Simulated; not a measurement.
**AlGaN2: shifting one sublattice**

The task, for AlGaN2: map the energy as every N atom is pushed off its site.

Method: DFT r2SCAN, scalar-relativistic, plane waves, PAW.

## 1. The system as given

It takes space group P-4m2 (No. 115, tetragonal). Conventional cell: a = 3.141 Å, b = 3.141 Å, c = 4.424 Å, α = 90.00°, β = 90.00°, γ = 90.00°. Around Al (site symmetry -4m2) lie 4 N at 1.89 Å. Around Ga (site symmetry -4m2) lie 4 N at 1.95 Å. N (site symmetry 2mm) has 2 Al at 1.89 Å and 2 Ga at 1.95 Å as nearest neighbours.

Coordinates:

```cif
data_structure
_symmetry_space_group_name_H-M 'P 1'
_symmetry_Int_Tables_number 1
_cell_length_a 3.1409
_cell_length_b 3.1409
_cell_length_c 4.4238
_cell_angle_alpha 90.000
_cell_angle_beta 90.000
_cell_angle_gamma 90.000
_cell_volume 43.64
loop_
_atom_site_label
_atom_site_type_symbol
_atom_site_fract_x
_atom_site_fract_y
_atom_site_fract_z
_atom_site_occupancy
Al1 Al 0.50000 0.50000 0.50000 1
Ga1 Ga 0.00000 0.00000 0.00000 1
N1 N 0.50000 0.00000 0.73826 1
N2 N 0.00000 0.50000 0.26174 1
```

It goes back to an entry of the Materials Project, which need not be the stable form.

No relaxation comes first: the listed cell is the starting point.

## 2. Zero of energy

Reference values: F = -5104.8075 eV; pressure -0.37 GPa; largest force 0.093 eV/Å; gap on the mesh 3.35 eV. It was computed beforehand with the settings of the runs below.

## 3. Next: shifting one sublattice

Every N atom is moved by x along the Cartesian unit vector (1.000, 0.000, 0.000); the cell and all other atoms stay fixed. Forces below are components along that vector, summed over the moved atoms.

## 4. Point x = -0.500 Å

The input, input.yaml:

```yaml
crystal:
  lattice:
    - [3.1408770487, 0.0, 0.0]
    - [0.0, 3.1408770487, 0.0]
    - [0.0, 0.0, 4.42383794]
  atoms:
    - { symbol: Al, position: [0.5, 0.5, 0.5] }
    - { symbol: Ga, position: [0.0, 0.0, 0.0] }
    - { symbol: "N", position: [0.3408087957, 0.0, 0.73826481] }
    - { symbol: "N", position: [-0.1591912043, 0.5, 0.26173519] }
basis:
  ecutwfc: 500
kpoints:
  mp_grid: { grid: [8, 8, 6] }
hamiltonian:
  xc: r2scan
scf:
  occupations: { method: gaussian, width: 0.05 }
output:
  forces: true
  stress: true
  eigenvalues: true
```

Started as:

```bash
$ dft run input.yaml --threads 1 --pin off --max-ram 2560MiB --backend cpu --events-out ev --progress --plain --runs-dir out
```

Log, shortened:

```text
Warning: RAYON_NUM_THREADS=1 ignored (pool sized by the plan → 1); use --threads N
[...]
Pseudopotentials: kind: paw
Pseudopotential: Al, paw, valence charge 3, recommended cutoff 500 eV (meta_gga), Al.paw
Pseudopotential: Ga, paw, valence charge 13, recommended cutoff 500 eV (meta_gga), Ga.paw
Pseudopotential: N, paw, valence charge 5, recommended cutoff 500 eV (meta_gga), N.paw
Functional definition: r2SCAN
[...]
Crystal: 4 atoms, lattice volume = 43.642 Å³
Basis set: ecut = 500 eV, 1093 PW (Γ), exchange–correlation on 96×96×144 points (64 copies of the dense FFT grid, shifted against one another)
Bands: 17, of which v1, the nominal top of the filled ones, is band 13 counted from 1 (12 counted from 0)
Symmetry: 2 space group operations
Space group: Pm (ITA 6), of the structure as read, at distance tolerance 3.5e-5 Å
k-points: 130 of 384 (time reversal used)
[...]
SCF iter   1: F=—  HF=-5100.533816 eV  |F-HF|=—  |Δ(HF+E_count)|=         —  Δρ=1.04e-2  dr2=3.16e-2  dr2_τ=3.60e-1  ethr=1.77e-3  ⟨swp⟩=5.5  Hψ=11517  notcnv=0
[...]
SCF iter   8: F=-5100.617561 eV  HF=-5100.617561 eV  |F-HF|=2.51e-8  |Δ(HF+E_count)|=   8.09e-8  Δρ=1.07e-5  dr2=4.91e-8  dr2_τ=5.27e-10  ethr=3.85e-10  ⟨swp⟩=3.0  Hψ=8486  notcnv=0
[...]
SCF converged after 8 iterations
Free energy (F): -5100.617561 eV
[...]
E sigma→0 (E₀):  -5100.617561 eV
Fermi energy:    10.026673 eV
[...]
--- Forces (eV/Å), atoms counted from 1 ---
  atom   1  Al   -11.22357202     0.00000000     9.44493706
  atom   2  Ga    -8.22990612     0.00000000     7.85913375
  atom   3  N      8.64278272     0.00000000    -7.76640466
  atom   4  N     10.81078019     0.00000000    -9.53777187
[...]
--- Stress (GPa, compression-positive) ---
       50.852180       0.000000     -53.878660
        0.000000     -11.206047       0.000000
      -53.879054       0.000000      57.716927
  P = ⅓ Tr σ = 32.4544 GPa (324.544 kbar)
--- Band table (eV; the first three rows and the last of 130) ---
  k-point 0: bands = ["-8.7587", "-6.8768", "-5.6912", "-5.6093", "-5.5878", "-5.4797", "-4.3314", "2.3293", "5.7303", "6.4984", "6.8553", "8.1863", "8.6939", "11.3595", "11.6798", "15.6047", "19.9764"]
[...]
```

Wall time 35 s (1 thread of Intel Xeon Platinum 8259CL at 2.50GHz (Skylake/Cascade Lake), shared host); peak memory 0.56 GiB.

## 5. At x = 0.375 Å

input.yaml, as its differences from that of step 4:

```diff
@@ -8,4 +8,4 @@
     - { symbol: Ga, position: [0.0, 0.0, 0.0] }
-    - { symbol: "N", position: [0.3408087957, 0.0, 0.73826481] }
-    - { symbol: "N", position: [-0.1591912043, 0.5, 0.26173519] }
+    - { symbol: "N", position: [0.6193934032, 0.0, 0.73826481] }
+    - { symbol: "N", position: [0.1193934032, 0.5, 0.26173519] }
 basis:
```

Started as:

```bash
$ dft run input.yaml --threads 1 --pin off --max-ram 2560MiB --backend cpu --events-out ev --progress --plain --runs-dir out
```

Log, shortened:

```text
[...]
SCF converged after 8 iterations
Free energy (F): -5102.620207 eV
[...]
E sigma→0 (E₀):  -5102.620207 eV
Fermi energy:    10.032741 eV
[...]
--- Forces (eV/Å), atoms counted from 1 ---
  atom   1  Al     7.36303228     0.00000000     4.89425261
  atom   2  Ga     5.48985952     0.00000000     4.14334992
  atom   3  N     -5.80131769     0.00000000    -4.04619522
  atom   4  N     -7.05162617     0.00000000    -4.99146350
[...]
--- Stress (GPa, compression-positive) ---
       30.231510       0.000000      33.091572
        0.000000      -7.094957       0.000000
       33.091923       0.000000      28.455274
  P = ⅓ Tr σ = 17.1973 GPa (171.973 kbar)
--- Band table (eV; the first three rows and the last of 130) ---
  k-point 0: bands = ["-8.4563", "-6.7742", "-5.4575", "-5.4423", "-5.4405", "-5.3000", "-4.2818", "2.3678", "5.7436", "6.2482", "7.0750", "8.1809", "8.6594", "11.4061", "11.8898", "15.8865", "20.0627"]
[...]
```

It took 31 s on 1 thread of Intel Xeon Platinum 8259CL at 2.50GHz (Skylake/Cascade Lake), shared host; peak memory 0.56 GiB.

## 6. At x = -0.250 Å

input.yaml, as its differences from that of step 5:

```diff
@@ -8,4 +8,4 @@
     - { symbol: Ga, position: [0.0, 0.0, 0.0] }
-    - { symbol: "N", position: [0.6193934032, 0.0, 0.73826481] }
-    - { symbol: "N", position: [0.1193934032, 0.5, 0.26173519] }
+    - { symbol: "N", position: [0.4204043978, 0.0, 0.73826481] }
+    - { symbol: "N", position: [-0.0795956022, 0.5, 0.26173519] }
 basis:
```

Started as:

```bash
$ dft run input.yaml --threads 1 --pin off --max-ram 2560MiB --backend cpu --events-out ev --progress --plain --runs-dir out
```

Log, shortened:

```text
[...]
SCF converged after 9 iterations
Free energy (F): -5103.891086 eV
[...]
E sigma→0 (E₀):  -5103.891086 eV
Fermi energy:    9.994524 eV
[...]
--- Forces (eV/Å), atoms counted from 1 ---
  atom   1  Al    -4.37887360     0.00000000     2.04675063
  atom   2  Ga    -3.31343956     0.00000000     1.75747028
  atom   3  N      3.51624289     0.00000000    -1.66102299
  atom   4  N      4.17609556     0.00000000    -2.14322268
[...]
--- Stress (GPa, compression-positive) ---
       13.757549       0.000000     -18.483934
        0.000000      -3.583654       0.000000
      -18.484354       0.000000      11.215104
  P = ⅓ Tr σ = 7.1297 GPa (71.297 kbar)
--- Band table (eV; the first three rows and the last of 130) ---
  k-point 0: bands = ["-8.2683", "-6.6741", "-5.3348", "-5.3313", "-5.2986", "-5.1554", "-4.2157", "2.4416", "5.7505", "6.0020", "7.3688", "8.1656", "8.5369", "11.4521", "12.0761", "16.1869", "20.1464"]
[...]
```

It took 31 s on 1 thread of Intel Xeon Platinum 8259CL at 2.50GHz (Skylake/Cascade Lake), shared host; peak memory 0.56 GiB.

## 7. x = 0.125 Å

input.yaml, as its differences from that of step 6:

```diff
@@ -8,4 +8,4 @@
     - { symbol: Ga, position: [0.0, 0.0, 0.0] }
-    - { symbol: "N", position: [0.4204043978, 0.0, 0.73826481] }
-    - { symbol: "N", position: [-0.0795956022, 0.5, 0.26173519] }
+    - { symbol: "N", position: [0.5397978011, 0.0, 0.73826481] }
+    - { symbol: "N", position: [0.0397978011, 0.5, 0.26173519] }
 basis:
```

Started as:

```bash
$ dft run input.yaml --threads 1 --pin off --max-ram 2560MiB --backend cpu --events-out ev --progress --plain --runs-dir out
```

Log, shortened:

```text
Warning: RAYON_NUM_THREADS=1 ignored (pool sized by the plan → 1); use --threads N
[...]
[... 5 set-up lines as earlier in the session ...]
[...]
Crystal: 4 atoms, lattice volume = 43.642 Å³
Basis set: ecut = 500 eV, 1093 PW (Γ), exchange–correlation on 96×96×144 points (64 copies of the dense FFT grid, shifted against one another)
Bands: 17, of which v1, the nominal top of the filled ones, is band 13 counted from 1 (12 counted from 0)
[... 2 set-up lines as earlier in the session ...]
k-points: 130 of 384 (time reversal used)
[...]
SCF iter   8: F=-5104.586932 eV  HF=-5104.586932 eV  |F-HF|=5.31e-8  |Δ(HF+E_count)|=   1.24e-7  Δρ=1.44e-5  dr2=9.47e-8  dr2_τ=2.31e-9  ethr=3.85e-10  ⟨swp⟩=3.0  Hψ=8393  notcnv=0
[...]
SCF converged after 8 iterations
Free energy (F): -5104.586932 eV
[...]
E sigma→0 (E₀):  -5104.586932 eV
Fermi energy:    9.909873 eV
[...]
--- Forces (eV/Å), atoms counted from 1 ---
  atom   1  Al     2.02627873     0.00000000     0.49302130
  atom   2  Ga     1.54896074     0.00000000     0.42715399
  atom   3  N     -1.64747959     0.00000000    -0.33291054
  atom   4  N     -1.92780723     0.00000000    -0.58727490
[...]
--- Stress (GPa, compression-positive) ---
        3.236442       0.000000       8.161192
        0.000000      -1.209631       0.000000
        8.161004       0.000000       2.341598
  P = ⅓ Tr σ = 1.4561 GPa (14.561 kbar)
--- Band table (eV; the first three rows and the last of 130) ---
  k-point 0: bands = ["-8.1683", "-6.6043", "-5.2696", "-5.2685", "-5.2102", "-5.0636", "-4.1578", "2.5133", "5.7531", "5.8208", "7.6900", "8.1511", "8.3348", "11.4850", "12.2019", "16.4278", "20.2070"]
[...]
```

It took 24 s on 1 thread of Intel Xeon Platinum 8259CL at 2.50GHz (Skylake/Cascade Lake), shared host; peak memory 0.56 GiB.

## 8. At x = 0.438 Å

input.yaml, as its differences from that of step 7:

```diff
@@ -8,4 +8,4 @@
     - { symbol: Ga, position: [0.0, 0.0, 0.0] }
-    - { symbol: "N", position: [0.5397978011, 0.0, 0.73826481] }
-    - { symbol: "N", position: [0.0397978011, 0.5, 0.26173519] }
+    - { symbol: "N", position: [0.6392923038, 0.0, 0.73826481] }
+    - { symbol: "N", position: [0.1392923038, 0.5, 0.26173519] }
 basis:
```

Started as:

```bash
$ dft run input.yaml --threads 1 --pin off --max-ram 2560MiB --backend cpu --events-out ev --progress --plain --runs-dir out
```

Log, shortened:

```text
Warning: RAYON_NUM_THREADS=1 ignored (pool sized by the plan → 1); use --threads N
[...]
[... 5 set-up lines as earlier in the session ...]
[...]
Crystal: 4 atoms, lattice volume = 43.642 Å³
Basis set: ecut = 500 eV, 1093 PW (Γ), exchange–correlation on 96×96×144 points (64 copies of the dense FFT grid, shifted against one another)
Bands: 17, of which v1, the nominal top of the filled ones, is band 13 counted from 1 (12 counted from 0)
[... 2 set-up lines as earlier in the session ...]
k-points: 130 of 384 (time reversal used)
[...]
SCF iter   8: F=-5101.721952 eV  HF=-5101.721952 eV  |F-HF|=2.31e-8  |Δ(HF+E_count)|=   7.49e-8  Δρ=1.03e-5  dr2=4.53e-8  dr2_τ=4.37e-10  ethr=3.85e-10  ⟨swp⟩=3.0  Hψ=8407  notcnv=0
[...]
SCF converged after 8 iterations
Free energy (F): -5101.721952 eV
[...]
E sigma→0 (E₀):  -5101.721952 eV
Fermi energy:    10.034716 eV
[...]
--- Forces (eV/Å), atoms counted from 1 ---
  atom   1  Al     9.17220620     0.00000000     6.92360430
  atom   2  Ga     6.78247065     0.00000000     5.81255367
  atom   3  N     -7.14665960     0.00000000    -5.71663148
  atom   4  N     -8.80809704     0.00000000    -7.01961565
[...]
--- Stress (GPa, compression-positive) ---
       40.175743       0.000000      42.611790
        0.000000      -9.110599       0.000000
       42.612278       0.000000      41.300264
  P = ⅓ Tr σ = 24.1218 GPa (241.218 kbar)
--- Band table (eV; the first three rows and the last of 130) ---
  k-point 0: bands = ["-8.5916", "-6.8273", "-5.5650", "-5.5160", "-5.5110", "-5.3871", "-4.3097", "2.3424", "5.7379", "6.3770", "6.9533", "8.1856", "8.6876", "11.3819", "11.7849", "15.7396", "20.0186"]
[...]
```

Wall time 24 s (1 thread of Intel Xeon Platinum 8259CL at 2.50GHz (Skylake/Cascade Lake), shared host); peak memory 0.56 GiB.

## 9. Point x = 0.312 Å

input.yaml, as its differences from that of step 8:

```diff
@@ -8,4 +8,4 @@
     - { symbol: Ga, position: [0.0, 0.0, 0.0] }
-    - { symbol: "N", position: [0.6392923038, 0.0, 0.73826481] }
-    - { symbol: "N", position: [0.1392923038, 0.5, 0.26173519] }
+    - { symbol: "N", position: [0.5994945027, 0.0, 0.73826481] }
+    - { symbol: "N", position: [0.0994945027, 0.5, 0.26173519] }
 basis:
@@ -22 +22,5 @@
   eigenvalues: true
+  write_density: true
+  write_potential: true
+  elf: true
+  volumetric_format: npy
```

Started as:

```bash
$ dft run input.yaml --threads 1 --pin off --max-ram 2560MiB --backend cpu --events-out ev --progress --plain --runs-dir out
```

Log, shortened:

```text
Warning: RAYON_NUM_THREADS=1 ignored (pool sized by the plan → 1); use --threads N
[...]
[... 5 set-up lines as earlier in the session ...]
[...]
Crystal: 4 atoms, lattice volume = 43.642 Å³
Basis set: ecut = 500 eV, 1093 PW (Γ), exchange–correlation on 96×96×144 points (64 copies of the dense FFT grid, shifted against one another)
Bands: 17, of which v1, the nominal top of the filled ones, is band 13 counted from 1 (12 counted from 0)
[... 2 set-up lines as earlier in the session ...]
k-points: 130 of 384 (time reversal used)
[...]
SCF iter   8: F=-5103.336151 eV  HF=-5103.336151 eV  |F-HF|=2.46e-9  |Δ(HF+E_count)|=   9.34e-8  Δρ=4.97e-6  dr2=7.88e-9  dr2_τ=1.88e-10  ethr=3.85e-10  ⟨swp⟩=6.0  Hψ=13674  notcnv=0
[...]
SCF converged after 8 iterations
Free energy (F): -5103.336151 eV
[...]
E sigma→0 (E₀):  -5103.336151 eV
Fermi energy:    10.019559 eV
[...]
--- Forces (eV/Å), atoms counted from 1 ---
  atom   1  Al     5.77474597     0.00000000     3.28757233
  atom   2  Ga     4.33929410     0.00000000     2.80444030
  atom   3  N     -4.59637509     0.00000000    -2.70726875
  atom   4  N     -5.51771715     0.00000000    -3.38479515
[...]
--- Stress (GPa, compression-positive) ---
       21.340898       0.000000      25.125130
        0.000000      -5.229235       0.000000
       25.125434       0.000000      18.594106
  P = ⅓ Tr σ = 11.5686 GPa (115.686 kbar)
--- Band table (eV; the first three rows and the last of 130) ---
  k-point 0: bands = ["-8.3497", "-6.7219", "-5.3839", "-5.3796", "-5.3683", "-5.2218", "-4.2496", "2.4023", "5.7477", "6.1206", "7.2154", "8.1737", "8.6091", "11.4300", "11.9886", "16.0386", "20.1061"]
[...]
```

Wall time 30 s (1 thread of Intel Xeon Platinum 8259CL at 2.50GHz (Skylake/Cascade Lake), shared host); peak memory 0.56 GiB.

Density in a lattice plane of the grid's cell (edges 3.14 and 4.42 Å, at 0.000 of the third edge), which holds Ga and N.

Ten even steps from '0' (0.05 e/Å³) to '9' (52.81 e/Å³):
```
541000000000000014
110000000000000001
000000000000000000
000000000000000000
000000000000000000
000000000000000000
000000000000000000
000000000000000000
000000000000000000
000000000000000000
000000000000000000
000000000000000000
000000000000000000
000000000000000000
000000000000000000
000000000000000000
000000000000000000
110000000000000001
541000000000000014
962000000000000026
```
Columns run along the first of these edges and rows up along the second, over one cell in 18 and 20 even steps from the bottom left corner. Atoms in the plane (fractional): Ga at (0.00, 0.00), N at (0.60, 0.74).

ELF in the same plane.

Values, 12 rows by 8 columns:
```
0.03 0.08 0.18 0.55 0.76 0.77 0.48 0.11
0.19 0.18 0.31 0.80 0.76 0.64 0.80 0.42
0.25 0.15 0.49 0.80 0.43 0.06 0.74 0.69
0.21 0.08 0.42 0.75 0.65 0.47 0.76 0.67
0.08 0.04 0.23 0.64 0.80 0.82 0.76 0.47
0.03 0.02 0.07 0.34 0.63 0.68 0.49 0.15
0.03 0.03 0.04 0.08 0.24 0.27 0.12 0.04
0.08 0.07 0.06 0.05 0.05 0.06 0.05 0.07
0.15 0.15 0.12 0.07 0.04 0.05 0.10 0.14
0.17 0.20 0.17 0.11 0.05 0.09 0.16 0.20
0.02 0.08 0.20 0.14 0.14 0.18 0.23 0.10
0.36 0.02 0.18 0.22 0.45 0.41 0.23 0.03
```
Columns run along the first of these edges and rows up along the second, over one cell in 8 and 12 even steps from the bottom left corner. Atoms in the plane (fractional): Ga at (0.00, 0.00), N at (0.60, 0.74).

Both are smooth fields of the valence electrons: close to the nuclei they are not physical.

Outside the cores ELF peaks at 0.89 beside N, off the lines to its neighbours, 0.7 Å from N; 0.89 on the N–Al line, 0.8 Å from N; 0.83 in the shell around N, 0.7 Å from N.

## 10. At x = 0.188 Å

The input, input.yaml:

```yaml
crystal:
  lattice:
    - [3.1408770487, 0.0, 0.0]
    - [0.0, 3.1408770487, 0.0]
    - [0.0, 0.0, 4.42383794]
  atoms:
    - { symbol: Al, position: [0.5, 0.5, 0.5] }
    - { symbol: Ga, position: [0.0, 0.0, 0.0] }
    - { symbol: "N", position: [0.5596967016, 0.0, 0.73826481] }
    - { symbol: "N", position: [0.0596967016, 0.5, 0.26173519] }
basis:
  ecutwfc: 500
kpoints:
  mp_grid: { grid: [8, 8, 6] }
hamiltonian:
  xc: r2scan
scf:
  occupations: { method: gaussian, width: 0.05 }
output:
  forces: true
  stress: true
  eigenvalues: true
```

Started as:

```bash
$ dft run input.yaml --threads 1 --pin off --max-ram 2560MiB --backend cpu --events-out ev --progress --plain --runs-dir out
```

Log, shortened:

```text
[...]
SCF converged after 8 iterations
Free energy (F): -5104.303171 eV
[...]
E sigma→0 (E₀):  -5104.303171 eV
Fermi energy:    9.957507 eV
[...]
--- Forces (eV/Å), atoms counted from 1 ---
  atom   1  Al     3.14183764     0.00000000     1.12661130
  atom   2  Ga     2.39120657     0.00000000     0.97245874
  atom   3  N     -2.54101632     0.00000000    -0.87711452
  atom   4  N     -2.99208986     0.00000000    -1.22197896
[...]
--- Stress (GPa, compression-positive) ---
        7.674893       0.000000      12.917056
        0.000000      -2.225109       0.000000
       12.917122       0.000000       5.904359
  P = ⅓ Tr σ = 3.7847 GPa (37.847 kbar)
--- Band table (eV; the first three rows and the last of 130) ---
  k-point 0: bands = ["-8.2089", "-6.6342", "-5.2967", "-5.2945", "-5.2463", "-5.1022", "-4.1839", "2.4803", "5.7521", "5.8997", "7.5292", "8.1576", "8.4443", "11.4707", "12.1482", "16.3205", "20.1807"]
[...]
```

Run time: 26 s. Hardware: 1 thread of Intel Xeon Platinum 8259CL at 2.50GHz (Skylake/Cascade Lake), shared host; peak memory 0.56 GiB.

[end of part 1 of 2]
